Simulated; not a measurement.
What does this script print? It uses the DFT code, driven from Python.

`gd3in.yaml`
```yaml
crystal:
  lattice:
    - [4.890184, 0.0, 0.0]
    - [0.0, 4.890184, 0.0]
    - [0.0, 0.0, 4.890184]
  atoms:
    - { symbol: Gd, position: [0.5, 0.0, 0.5], spin: 4.9 }
    - { symbol: Gd, position: [0.0, 0.5, 0.5], spin: 4.9 }
    - { symbol: Gd, position: [0.5, 0.5, 0.0], spin: 4.9 }
    - { symbol: In, position: [0.0, 0.0, 0.0] }
magnetization:
  spin_polarized: true
kpoints:
  mp_grid: { kspacing: 0.3 }
hamiltonian:
  xc: r2scan
scf:
  occupations: { method: gaussian, width: 0.05 }
basis:
  ecutwfc: 560
output:
  forces: true
  stress: true
  eigenvalues: true
md:
  timestep: 1.0
  n_steps: 500
  ensemble: nvt_langevin
  temperature: 300.0
```

`gd3in.py`
```python
"""Turn an input file for Gd3In into a chain of calls."""

import logging
import sys

import dft as az

logging.basicConfig(stream=sys.stdout, format="%(levelname)s %(message)s")
log = logging.getLogger("gd3in")
log.setLevel(logging.INFO)


def main() -> None:
    model = az.Calculation.from_yaml("gd3in.yaml")
    print(model.to_python())


if __name__ == "__main__":
    main()
```

Running `python gd3in.py` prints:
```text
(
    az.Lattice.of(((4.890184, 0.0, 0.0), (0.0, 4.890184, 0.0), (0.0, 0.0, 4.890184)))
    .atom("Gd", (0.5, 0.0, 0.5), moment=4.9)
    .atom("Gd", (0.0, 0.5, 0.5), moment=4.9)
    .atom("Gd", (0.5, 0.5, 0.0), moment=4.9)
    .atom("In", (0.0, 0.0, 0.0))
    .calculation()
    .basis(cutoff=560.0)
    .kpoints(spacing=0.3)
    .functional("r2scan")
    .spin("collinear")
    .occupations(method="gaussian", width=0.05)
    .md(timestep=1.0, steps=500, ensemble="nvt_langevin", temperature=300.0)
    .forces()
    .stress()
    .band_table(publish=True)
)
```

The input is only written out: it wasn't run, and its settings aren't tested. The structure comes from a database and needn't be a stable phase.

Run time: the run behind this (4 atoms in its input) took 0.5 s (wall time) on one thread of Arm Neoverse V1. The host was shared, so the time is rough. The program was a development build.
